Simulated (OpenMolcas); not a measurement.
**Pd⁺: CASSCF and CASPT2 terms and fine-structure levels**

Wanted: the level scheme of Pd⁺ from active-space wave functions, then second-order correlation.

The numbers are computed with OpenMolcas 26.06 (state-averaged CASSCF and CASPT2, spin-orbit coupling by RASSI with atomic mean-field integrals), except any that are marked as measured or tabulated.

## 1. What is computed

```
Species                           : Pd⁺ (palladium, Z = 46, 45 electrons)
Basis                             : ANO-RCC-VDZP [6s5p3d1f], 43 functions
Scalar Hamiltonian                : DKH2, point nucleus
Inactive shells                   : 1s 2s 2p 3s 3p 3d 4s 4p
Active space                      : 9 electrons in 6 orbitals (4d 5s)
Some configurations of this space : 4d⁷ 5s², 4d⁸ 5s, 4d⁹
Orbitals                          : optimised for each spin and parity, averaged over the low roots
```

Outer shells as boxes (Hund's rule):

4d7 5s2
```
4d [↑↓][↑↓][↑ ][↑ ][↑ ]
5s [↑↓]
```

4d8 5s
```
4d [↑↓][↑↓][↑↓][↑ ][↑ ]
5s [↑ ]
```

4d9
```
4d [↑↓][↑↓][↑↓][↑↓][↑ ]
```

Each step is its own input file, run in one work folder so that later steps find the files of earlier ones. Labels, J, g values, rates, χT and fits are worked out afterwards by a script from the matrices that RASSI stores.

## 2. GATEWAY and SEWARD: basis and integrals

a.inp reads:

```
&GATEWAY
Coord
1

Pd 0.0 0.0 0.0
Basis=ANO-RCC-VDZP
Group=XYZ
NoMove
AngMom=0.0 0.0 0.0
AMFI
&SEWARD
```

Run with:

```
$ OMP_NUM_THREADS=1 MOLCAS_MEM=1689 MOLCAS_PROJECT=a pymolcas a.inp > a.log
```

The log of the run:

```text
Basis set label: PD.ANO-RCC...6S5P3D1F.

      Electronic valence basis set:
      ------------------
      Associated Effective Charge  46.000000 au
      Associated Actual Charge     46.000000 au
      Nuclear Model: Point charge

      Shell  nPrim  nBasis  Cartesian Spherical Contaminant
         s      21       6        X
         p      18       5        X
         d      13       3                 X
         f       6       1                 X
                  Relativistic Douglas-Kroll-Hess integrals:
                    - DKH order of Hamiltonian: 2
                    - DKH order of Properties : 0
                  Atomic mean-field integrals
```

## 3. Reference wave functions, quartets of even parity, 10 roots

a.inp reads:

```
&RASSCF
FileOrb=start.orb
Symmetry=1
Spin=4
nActEl=9 0 0
Inactive=9 9
Ras2=6 0
CIRoot=10 10 1
SDav=20
CIMx=300
Iter=120 100
PrWF=0.3
OrbListing=Nothing
MaxOrb=0
Atom
>>> COPY $Project.JobIph JOB001
```

Run with:

```
$ OMP_NUM_THREADS=1 MOLCAS_MEM=1689 MOLCAS_PROJECT=a pymolcas a.inp > a.log
```

start.orb holds the contracted functions of the basis, ordered by shell, or the orbitals of the step before.

The log of the run:

```text
Wave function specifications:
      -----------------------------

      Number of closed shell electrons          36
      Number of electrons in active shells       9
      Max number of holes in RAS1 space          0
      Max nr of electrons in RAS3 space          0
      Number of inactive orbitals               18
      Number of active orbitals                  6
      Number of secondary orbitals              19
      Spin quantum number                      1.5
      State symmetry                             1
Orbital specifications:
      -----------------------

      Symmetry species                           1   2
                                                ag  au
      Frozen orbitals                            0   0
      Inactive orbitals                          9   9
      Active orbitals                            6   0
      RAS1 orbitals                              0   0
      RAS2 orbitals                              6   0
      RAS3 orbitals                              0   0
      Secondary orbitals                         6  13
      Deleted orbitals                           0   0
      Number of basis functions                 21  22
      Number of CSFs                            20
      Number of root(s) required                10
      Iter CI   SX   CI       RASSCF       Energy    max ROT     max BLB   max BLB  Level Ln srch  Step   QN
          iter iter root      energy       change     param      element    value   shift minimum  type update
 Nr of preliminary CI iterations:   1
      Total energies have been shifted. Add                -5000.00 au
        1   1    6    0   -41.53481364    0.00E+00   3.32E-02   10  17 1 -8.19E-02*  0.18   0.00    SX    NO
        2   1    6    0   -41.54374341   -8.93E-03*  1.48E-02    9  13 2 -4.63E-02*  0.17   0.00    SX    NO
        3   1    6    0   -41.54578389   -2.04E-03*  8.06E-03    9  13 2  2.16E-02*  0.17   0.00    SX    NO
        4   1    6    0   -41.54633487   -5.51E-04*  4.17E-03    9  10 2  1.16E-02*  0.17   0.00    SX    NO
        5   1    5    0   -41.54648516   -1.50E-04*  1.43E-03    9  13 2  6.05E-03*  0.17   0.66    QN   YES
        6   1    4    0   -41.54654223   -5.71E-05*  5.92E-05    9  13 2  3.97E-05   0.17   1.01    QN   YES
        7   1    3    0   -41.54654224   -4.61E-09  -2.11E-05   15  16 1 -8.58E-06   0.17   1.13    QN   YES
      Convergence after  7 iterations
        8   1    3    0   -41.54654224   -2.08E-10  -2.11E-05   15  16 1 -1.32E-06   0.17   1.13    QN   YES
      Natural orbitals and occupation numbers for root  1
      sym 1:   1.144579   1.855421   1.144579   2.000000   1.855421   1.000000
      Natural orbitals and occupation numbers for root  2
      sym 1:   1.869507   1.130493   1.869507   1.130493   2.000000   1.000000
      Natural orbitals and occupation numbers for root  3
      sym 1:   2.000000   1.757440   1.242560   1.757440   1.242560   1.000000
::    RASSCF root number  1 Total energy:  -5041.56543471
::    RASSCF root number  2 Total energy:  -5041.56543471
::    RASSCF root number  3 Total energy:  -5041.56543471
::    RASSCF root number  4 Total energy:  -5041.56543471
::    RASSCF root number  5 Total energy:  -5041.56543471
::    RASSCF root number  6 Total energy:  -5041.56543471
::    RASSCF root number  7 Total energy:  -5041.56543471
::    RASSCF root number  8 Total energy:  -5041.50245980
::    RASSCF root number  9 Total energy:  -5041.50245980
::    RASSCF root number 10 Total energy:  -5041.50245980
```

## 4. CASSCF: doublets of even parity, 29 roots

a.inp reads:

```
&RASSCF
FileOrb=start.orb
Symmetry=1
Spin=2
nActEl=9 0 0
Inactive=9 9
Ras2=6 0
CIRoot=29 29 1
SDav=70
CIMx=300
Iter=120 100
PrWF=0.3
OrbListing=Nothing
MaxOrb=0
Atom
>>> COPY $Project.JobIph JOB002
```

Run with:

```
$ OMP_NUM_THREADS=1 MOLCAS_MEM=1689 MOLCAS_PROJECT=a pymolcas a.inp > a.log
```

The log of the run:

```text
Wave function specifications:
      -----------------------------

      Number of closed shell electrons          36
      Number of electrons in active shells       9
      Max number of holes in RAS1 space          0
      Max nr of electrons in RAS3 space          0
      Number of inactive orbitals               18
      Number of active orbitals                  6
      Number of secondary orbitals              19
      Spin quantum number                      0.5
      State symmetry                             1
Orbital specifications:
      -----------------------

      Symmetry species                           1   2
                                                ag  au
      Frozen orbitals                            0   0
      Inactive orbitals                          9   9
      Active orbitals                            6   0
      RAS1 orbitals                              0   0
      RAS2 orbitals                              6   0
      RAS3 orbitals                              0   0
      Secondary orbitals                         6  13
      Deleted orbitals                           0   0
      Number of basis functions                 21  22
      Number of CSFs                            70
      Number of root(s) required                29
      Iter CI   SX   CI       RASSCF       Energy    max ROT     max BLB   max BLB  Level Ln srch  Step   QN
          iter iter root      energy       change     param      element    value   shift minimum  type update
 Nr of preliminary CI iterations:   1
      Total energies have been shifted. Add                -5000.00 au
        1   1    6    0   -41.51705290    0.00E+00   1.21E-02   10  17 1 -2.96E-02*  0.14   0.00    SX    NO
        2   1    6    0   -41.51821972   -1.17E-03*  6.34E-03    9  10 2  1.91E-02*  0.12   0.00    SX    NO
        3   1    6    0   -41.51856158   -3.42E-04*  3.80E-03    9  10 2 -1.03E-02*  0.13   0.00    SX    NO
        4   1    5    0   -41.51867941   -1.18E-04*  2.22E-03    9  10 2  6.20E-03*  0.13   0.00    SX    NO
        5   1    5    0   -41.51871964   -4.02E-05*  8.18E-04    9  10 2 -3.61E-03*  0.13   0.63    QN   YES
        6   1    4    0   -41.51874085   -2.12E-05*  4.64E-05   15  16 1 -1.96E-05   0.13   1.00    QN   YES
        7   1    3    0   -41.51874086   -1.57E-09  -2.16E-05   15  16 1 -6.30E-06   0.13   1.29    QN   YES
      Convergence after  7 iterations
        8   1    3    0   -41.51874086   -1.51E-10  -2.16E-05   10  17 1  8.34E-07   0.13   1.29    QN   YES
      Natural orbitals and occupation numbers for root  1
      sym 1:   1.999308   1.994568   1.996063   1.004750   1.994293   0.011018
      Natural orbitals and occupation numbers for root  2
      sym 1:   1.999378   1.994443   1.004511   1.995842   1.994688   0.011137
      Natural orbitals and occupation numbers for root  3
      sym 1:   1.993735   1.006412   1.997477   1.993679   1.998508   0.010190
::    RASSCF root number  1 Total energy:  -5041.63742109
::    RASSCF root number  2 Total energy:  -5041.63742109
::    RASSCF root number  3 Total energy:  -5041.63742109
::    RASSCF root number  4 Total energy:  -5041.63742109
::    RASSCF root number  5 Total energy:  -5041.63742109
::    RASSCF root number  6 Total energy:  -5041.53131429
::    RASSCF root number  7 Total energy:  -5041.53131429
::    RASSCF root number  8 Total energy:  -5041.53131429
::    RASSCF root number  9 Total energy:  -5041.53131429
::    RASSCF root number 10 Total energy:  -5041.53131429
::    RASSCF root number 11 Total energy:  -5041.53131429
::    RASSCF root number 12 Total energy:  -5041.53131429
::    RASSCF root number 13 Total energy:  -5041.49827345
::    RASSCF root number 14 Total energy:  -5041.49827345
::    RASSCF root number 15 Total energy:  -5041.49827345
::    RASSCF root number 16 Total energy:  -5041.49827345
::    RASSCF root number 17 Total energy:  -5041.49827345
::    RASSCF root number 18 Total energy:  -5041.47100608
::    RASSCF root number 19 Total energy:  -5041.47100608
::    RASSCF root number 20 Total energy:  -5041.47100608
::    RASSCF root number 21 Total energy:  -5041.47031043
::    RASSCF root number 22 Total energy:  -5041.47031043
::    RASSCF root number 23 Total energy:  -5041.47031043
::    RASSCF root number 24 Total energy:  -5041.47031043
::    RASSCF root number 25 Total energy:  -5041.47031043
::    RASSCF root number 26 Total energy:  -5041.47031043
::    RASSCF root number 27 Total energy:  -5041.47031043
::    RASSCF root number 28 Total energy:  -5041.47031043
::    RASSCF root number 29 Total energy:  -5041.47031043
```

## 5. RASSI: spin-orbit coupling between the states

a.inp reads:

```
&RASSI
NrOfJobIphs=2 10 29
1 2 3 4 5 6 7 8 9 10
1 2 3 4 5 6 7 8 9 10 11 12 13 14 15 16 17 18 19 20 21 22 23 24 25 26 27
28 29
IphNames
JOB001
JOB002
EJob
SpinOrbit
DIPRint=1.0
SOCoupling=1000.0
Subsets=2
MEES
Property=10
'ANGMOM' 1 'ANGMOM' 2 'ANGMOM' 3 'MLTPL  1' 1 'MLTPL  1' 2 'MLTPL  1' 3
'AMFI' 1 'AMFI' 2 'AMFI' 3 'MLTPL  2' 6
SOProperty=3
'ANGMOM' 1 'ANGMOM' 2 'ANGMOM' 3
```

The log of the run:

```text
SPIN-FREE ENERGIES:
  (Shifted by EMIN (a.u.) =      -5041.6374210913)

 SF State       Relative EMIN(au)   Rel lowest level(eV)    D:o, cm**(-1)      L_eff

    11             0.0000000000        0.0000000000              0.0000         2.0
    12             0.0000000000        0.0000000000              0.0000         2.0
    13             0.0000000000        0.0000000000              0.0000         2.0
    14             0.0000000000        0.0000000000              0.0000         2.0
    15             0.0000000000        0.0000000000              0.0000         2.0
     6             0.0719863794        1.9588491741          15799.1841         3.0
     7             0.0719863794        1.9588491741          15799.1841         3.0
     1             0.0719863794        1.9588491741          15799.1841         3.0
     2             0.0719863794        1.9588491741          15799.1841         3.0
     3             0.0719863794        1.9588491741          15799.1841         3.0
     4             0.0719863794        1.9588491741          15799.1841         3.0
     5             0.0719863794        1.9588491741          15799.1841         3.0
    16             0.1061068036        2.8873132170          23287.7516         3.0
    17             0.1061068036        2.8873132170          23287.7516         3.0
    18             0.1061068036        2.8873132170          23287.7516         3.0
    19             0.1061068036        2.8873132170          23287.7516         3.0
    20             0.1061068036        2.8873132170          23287.7516         3.0
    21             0.1061068036        2.8873132170          23287.7516         3.0
    22             0.1061068036        2.8873132170          23287.7516         3.0
     8             0.1349612912        3.6724838219          29620.5796         1.0
     9             0.1349612912        3.6724838219          29620.5796         1.0
    10             0.1349612912        3.6724838219          29620.5796         1.0
    23             0.1391476438        3.7864002810          30539.3778         2.0
    24             0.1391476438        3.7864002810          30539.3778         2.0
    25             0.1391476438        3.7864002810          30539.3778         2.0
    26             0.1391476438        3.7864002810          30539.3778         2.0
    27             0.1391476438        3.7864002810          30539.3778         2.0
    28             0.1664150141        4.5283832248          36523.8739         1.0
    29             0.1664150141        4.5283832248          36523.8739         1.0
    30             0.1664150141        4.5283832248          36523.8739         1.0
    31             0.1671106622        4.5473127738          36676.5510         4.0
    32             0.1671106622        4.5473127738          36676.5510         4.0
    33             0.1671106622        4.5473127738          36676.5510         4.0
    34             0.1671106622        4.5473127738          36676.5510         4.0
    35             0.1671106622        4.5473127738          36676.5510         4.0
    36             0.1671106622        4.5473127738          36676.5510         4.0
    37             0.1671106622        4.5473127738          36676.5510         4.0
    38             0.1671106622        4.5473127738          36676.5510         4.0
    39             0.1671106622        4.5473127738          36676.5510         4.0
     Dipole printing threshold changed to   1.00000000E+00
Eigenvalues of complex Hamiltonian:
   -----------------------------------
  (Shifted by EMIN (a.u.) =      -5041.6374210913)

 SO State       Relative EMIN(au)   Rel lowest level(eV)    D:o, cm**(-1)     J-value

     1            -0.0069311859        0.0000000000              0.0000         1.9
     2            -0.0069311859        0.0000000000              0.0000         1.9
     3            -0.0069311859        0.0000000000              0.0000         1.9
     4            -0.0069311859        0.0000000000              0.0000         1.9
     5            -0.0069311859        0.0000000000              0.0000         2.1
     6            -0.0069311859        0.0000000000              0.0000         2.1
     7             0.0103342142        0.4698154718           3789.3173         1.1
     8             0.0103342142        0.4698154718           3789.3173         1.1
     9             0.0103342142        0.4698154718           3789.3173         1.2
    10             0.0103342142        0.4698154718           3789.3173         1.2
    11             0.0608912311        1.8455419855          14885.3000         2.8
    12             0.0608912311        1.8455419855          14885.3000         3.1
    13             0.0608912311        1.8455419855          14885.3000         3.6
    14             0.0608912311        1.8455419855          14885.3000         3.8
    15             0.0608912311        1.8455419855          14885.3000         3.7
    16             0.0608912311        1.8455419855          14885.3000         3.9
    17             0.0608912311        1.8455419855          14885.3000         3.8
    18             0.0608912311        1.8455419855          14885.3000         4.0
    19             0.0608912311        1.8455419855          14885.3000         3.9
    20             0.0608912311        1.8455419855          14885.3000         3.2
    21             0.0704546497        2.1057758642          16984.2278         3.0
    22             0.0704546497        2.1057758642          16984.2278         2.9
    23             0.0704546497        2.1057758642          16984.2278         2.6
    24             0.0704546497        2.1057758642          16984.2278         2.5
    25             0.0704546497        2.1057758642          16984.2278         2.5
    26             0.0704546497        2.1057758642          16984.2278         2.5
    27             0.0704546497        2.1057758642          16984.2278         3.1
    28             0.0704546497        2.1057758642          16984.2278         3.1
    29             0.0788550787        2.3343631801          18827.9088         1.9
    30             0.0788550787        2.3343631801          18827.9088         2.1
    31             0.0788550787        2.3343631801          18827.9088         2.1
    32             0.0788550787        2.3343631801          18827.9088         1.7
    33             0.0788550787        2.3343631801          18827.9088         1.8
    34             0.0788550787        2.3343631801          18827.9088         2.1
    35             0.0840036029        2.4744616621          19957.8793         1.0
    36             0.0840036029        2.4744616621          19957.8793         1.4
    37             0.0840036029        2.4744616621          19957.8793         0.9
    38             0.0840036029        2.4744616621          19957.8793         1.3
    39             0.1000459745        2.9109968327          23478.7729         3.0
    40             0.1000459745        2.9109968327          23478.7729         3.0
    41             0.1000459745        2.9109968327          23478.7729         2.7
Weights of the five most important spin-orbit-free states for each spin-orbit state.

 SO State  Total energy (au)           Spin-free states, spin, and weights
 -------------------------------------------------------------------------------------------------------
    1        -0.006931      15 0.5  0.5794   14 0.5  0.1740   11 0.5  0.1282   13 0.5  0.0695   12 0.5  0.0488
    2        -0.006931      15 0.5  0.5808   14 0.5  0.1731   11 0.5  0.1279   13 0.5  0.0725   12 0.5  0.0455
    3        -0.006931      14 0.5  0.4458   13 0.5  0.3406   11 0.5  0.1261   12 0.5  0.0872   15 0.5  0.0001
    4        -0.006931      14 0.5  0.3932   13 0.5  0.3468   11 0.5  0.1570   12 0.5  0.0948   15 0.5  0.0080
    5        -0.006931      12 0.5  0.4476   11 0.5  0.3449   13 0.5  0.1903   15 0.5  0.0127   14 0.5  0.0042
    6        -0.006931      12 0.5  0.4759   11 0.5  0.3157   13 0.5  0.1800   15 0.5  0.0189   14 0.5  0.0094
    7         0.010334      15 0.5  0.3983   11 0.5  0.2409   14 0.5  0.2089   13 0.5  0.0995   12 0.5  0.0520
    8         0.010334      15 0.5  0.3961   14 0.5  0.2205   11 0.5  0.2144   13 0.5  0.1111   12 0.5  0.0575
    9         0.010334      12 0.5  0.3540   13 0.5  0.2902   14 0.5  0.1830   11 0.5  0.1691   15 0.5  0.0033
   10         0.010334      12 0.5  0.3361   13 0.5  0.2989   14 0.5  0.1873   11 0.5  0.1754   15 0.5  0.0019
   11         0.060891       7 1.5  0.3091    6 1.5  0.2483    5 1.5  0.1902    4 1.5  0.0824    3 1.5  0.0593
   12         0.060891       7 1.5  0.3059    6 1.5  0.2640    5 1.5  0.1878    4 1.5  0.0764    1 1.5  0.0745
```

These steps took 13 s in all on 1 thread, shared host.

Spin-free terms, from the roots grouped by L:

```csv
configuration,term,E (cm⁻¹)
4d⁹,²D,0.0
4d⁸ 5s,⁴F,15799
4d⁸ 5s,²F,23288
4d⁸ 5s,⁴P,29621
4d⁸ 5s,²D,30539
4d⁸ 5s,²P,36524
4d⁸ 5s,²G,36677
```

Levels with spin-orbit coupling, from the RASSI matrices grouped by J:

| Configuration | Term | J | E (cm⁻¹) | g | Leading % | Second |
| --- | --- | --- | --- | --- | --- | --- |
| 4d⁹ | ²D | 5/2 | 0.0 | 1.200 | 100 |  |
| 4d⁹ | ²D | 3/2 | 3789 | 0.799 | 100 |  |
| 4d⁸ 5s | ⁴F | 9/2 | 14885 | 1.333 | 100 |  |
| 4d⁸ 5s | ⁴F | 7/2 | 16984 | 1.233 | 95 | 5 ²F |
| 4d⁸ 5s | ⁴F | 5/2 | 18828 | 1.028 | 97 |  |
| 4d⁸ 5s | ⁴F | 3/2 | 19958 | 0.415 | 96 | 4 ²D |
| 4d⁸ 5s | ²F | 7/2 | 23479 | 1.146 | 95 | 5 ⁴F |
| 4d⁸ 5s | ²F | 5/2 | 26221 | 0.933 | 82 | 13 ²D |
| 4d⁸ 5s | ⁴P | 5/2 | 29294 | 1.444 | 71 | 16 ²D |
| 4d⁸ 5s | ⁴P | 3/2 | 30727 | 1.337 | 55 | 37 ²D |
| 4d⁸ 5s | ⁴P | 1/2 | 32418 | 2.665 | 100 |  |
| 4d⁸ 5s | ²D | 3/2 | 32790 | 1.237 | 49 | 45 ⁴P |
| 4d⁸ 5s | ²D | 5/2 | 34054 | 1.283 | 69 | 25 ⁴P |
| 4d⁸ 5s | ²P | 3/2 | 38243 | 1.278 | 89 | 10 ²D |
| 4d⁸ 5s | ²G | 9/2 | 38298 | 1.112 | 100 |  |
| 4d⁸ 5s | ²G | 7/2 | 38336 | 0.891 | 99 |  |
| 4d⁸ 5s | ²P | 1/2 | 39086 | 0.672 | 100 |  |

Transitions at CASSCF energies (vacuum wavelengths; branching counts decays inside the model space alone):

```csv
upper,lower,type,λ (nm),A (s-1),branching %
4d⁸ 5s ²P_1/2,4d⁹ ²D_5/2,E2,255.8,2.77e+01,51.2
4d⁸ 5s ²G_7/2,4d⁹ ²D_5/2,E2,260.8,5.41e-01,4.0
4d⁸ 5s ²G_9/2,4d⁹ ²D_5/2,E2,261.1,1.88e+01,88.3
4d⁸ 5s ²P_3/2,4d⁹ ²D_5/2,E2,261.5,2.94e+01,60.1
4d⁸ 5s ²P_1/2,4d⁹ ²D_3/2,E2,283.3,2.55e+01,47.1
4d⁸ 5s ²G_7/2,4d⁹ ²D_3/2,E2,289.5,1.10e+01,80.8
4d⁸ 5s ²P_3/2,4d⁹ ²D_3/2,E2,290.2,1.75e+01,35.7
4d⁸ 5s ²D_5/2,4d⁹ ²D_5/2,E2,293.7,4.67e+00,37.2
4d⁸ 5s ²D_3/2,4d⁹ ²D_5/2,E2,305,5.19e+00,57.7
4d⁸ 5s ⁴P_3/2,4d⁹ ²D_5/2,E2,325.4,3.64e+00,59.9
4d⁸ 5s ²D_5/2,4d⁹ ²D_3/2,E2,330.4,3.53e+00,28.1
4d⁸ 5s ²F_5/2,4d⁹ ²D_5/2,E2,381.4,3.54e+00,57.2
4d⁸ 5s ⁴P_5/2,4d⁹ ²D_3/2,E2,392.1,1.44e+00,49.9
4d⁸ 5s ²F_7/2,4d⁹ ²D_5/2,E2,425.9,4.72e+00,77.8
4d⁸ 5s ²G_9/2,4d⁸ 5s ⁴F_9/2,M1,427.1,1.84e+00,8.6
4d⁸ 5s ²F_5/2,4d⁹ ²D_3/2,E2,445.8,2.12e+00,34.3
4d⁸ 5s ²G_7/2,4d⁸ 5s ⁴F_7/2,M1,468.3,9.70e-01,7.1
4d⁸ 5s ²D_5/2,4d⁸ 5s ⁴F_7/2,M1,585.8,1.76e+00,14.0
4d⁸ 5s ²D_3/2,4d⁸ 5s ⁴F_5/2,M1,716.2,1.90e+00,21.2
4d⁸ 5s ²D_5/2,4d⁸ 5s ²F_7/2,M1,945.6,1.22e+00,9.7
4d⁸ 5s ²F_7/2,4d⁸ 5s ⁴F_9/2,M1,1164,1.01e+00,16.6
4d⁸ 5s ²D_5/2,4d⁸ 5s ⁴P_5/2,M1,2101,9.85e-01,7.8
```

(Continued in part 2 of 2.)
